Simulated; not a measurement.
# Y5Sn3: one candidate structure, part 4 of 4

Where does Y5Sn3 go from the start given, structure reported for this formula (P6_3/mcm, No. 193)?

DFT PBE, scalar-relativistic, plane waves, PAW.

## (5) The same system, input altered

The input, input.yaml:

```yaml
crystal:
  lattice:
    - [8.9743251662, 0.0, 0.0]
    - [-4.4871625831, 7.7719935758, 0.0]
    - [0.0, 0.0, 6.5803984175]
  atoms:
    - { symbol: "Y", position: [0.2392519566, 0.0, 0.25] }
    - { symbol: "Y", position: [0.2392519566, 0.2392519566, 0.75] }
    - { symbol: "Y", position: [0.0, 0.2392519566, 0.25] }
    - { symbol: "Y", position: [0.7607480434, 0.0, 0.75] }
    - { symbol: "Y", position: [0.7607480434, 0.7607480434, 0.25] }
    - { symbol: "Y", position: [0.0, 0.7607480434, 0.75] }
    - { symbol: "Y", position: [0.3333333333, 0.6666666667, 0.0] }
    - { symbol: "Y", position: [0.6666666667, 0.3333333333, 0.5] }
    - { symbol: "Y", position: [0.6666666667, 0.3333333333, 0.0] }
    - { symbol: "Y", position: [0.3333333333, 0.6666666667, 0.5] }
    - { symbol: Sn, position: [0.605032168, 0.0, 0.25] }
    - { symbol: Sn, position: [0.605032168, 0.605032168, 0.75] }
    - { symbol: Sn, position: [0.0, 0.605032168, 0.25] }
    - { symbol: Sn, position: [0.394967832, 0.0, 0.75] }
    - { symbol: Sn, position: [0.394967832, 0.394967832, 0.25] }
    - { symbol: Sn, position: [0.0, 0.394967832, 0.75] }
basis:
  ecutwfc: 420
  ecutrho_ratio: 6
kpoints:
  mp_grid: { grid: [6, 6, 6] }
hamiltonian:
  xc: pbe
scf:
  occupations: { method: gaussian, width: 0.1 }
output:
  forces: true
  eigenvalues: true
  stress: true
total_charge: -1
```

Started as:

```console
$ dft run input.yaml --threads 1 --pin off --max-ram 2560MiB --backend cpu --events-out ev --progress --plain --runs-dir out
```

Log, cut to the lines that bear on the results:

```text
Warning: RAYON_NUM_THREADS=1 ignored (pool sized by the plan → 1); use --threads N
[...]
Pseudopotentials: kind: paw
Pseudopotential: Y, paw, valence charge 11, recommended cutoff 420 eV (normal), Y.paw
Pseudopotential: Sn, paw, valence charge 14, recommended cutoff 420 eV (normal), Sn.paw
Functional definition: PBE
[...]
Crystal: 16 atoms, lattice volume = 458.972 Å³
[...]
  atom   5  Y     -0.02724405    -0.04718809    -0.00000000
  atom   6  Y      0.02724405    -0.04718809     0.00000000
  atom   7  Y     -0.00000000    -0.00000000     0.00000000
  atom   8  Y      0.00000000     0.00000000    -0.00000000
[...]
--- Stress (GPa, compression-positive) ---
       -1.604625       0.000000       0.000000
        0.000000      -1.604625       0.000000
        0.000000       0.000000      -2.099775
  P = ⅓ Tr σ = -1.7697 GPa (-17.697 kbar)
--- Band table (eV; the first three rows and the last of 28) ---
[...]
```

Wall time 44 s (1 thread of Intel Xeon 6975P-C (Granite Rapids), shared host); peak memory 1.5 GiB.

## (6) A look at that input

The run converged and reported no error. Convergence says nothing about whether the input makes sense.

In the input, total_charge is -1. The net charge is not the one intended, so the run treats another number of electrons.

To undo it: delete total_charge (the default then holds).

| run | ending | energy change | pressure (GPa) | gap (eV) | force (eV/Å) | cycles | time |
| --- | --- | --- | --- | --- | --- | --- | --- |
| step 4 | converged | - | 0.0 | 0.00 | 0.00 | - | 3.3 min |
| altered | converged | not comparable | -1.8 | 0.00 | 0.05 | 8 | 44 s |

A change of charge puts the total energy on another scale; the pressure goes from 0.0 to -1.8 GPa and the largest force goes from 0.00 to 0.05 eV/Å. The numerical grids changed too.

## (7) Results

What follows sums up all 4 parts. Changes of volume or cell count from the first structure of part 1.

Formation energies count from the elements, computed with the same settings in runs not shown here.

| quantity | value |
| --- | --- |
| cell | a = 8.974 Å, b = 8.974 Å, c = 6.580 Å, α = 90.00°, β = 90.00°, γ = 120.00° |
| space group | P6_3/mcm (No. 193) |
| volume | 28.69 Å³/atom |
| gap on the mesh | none (metal) |
| formation energy from the elements | -0.776 eV/atom |

The space group stayed P6_3/mcm, and from the first guess the volume went from 28.03 to 28.69 Å³/atom. With -0.78 eV/atom it lies under the elements, which doesn't yet make it stable against other compounds of them.
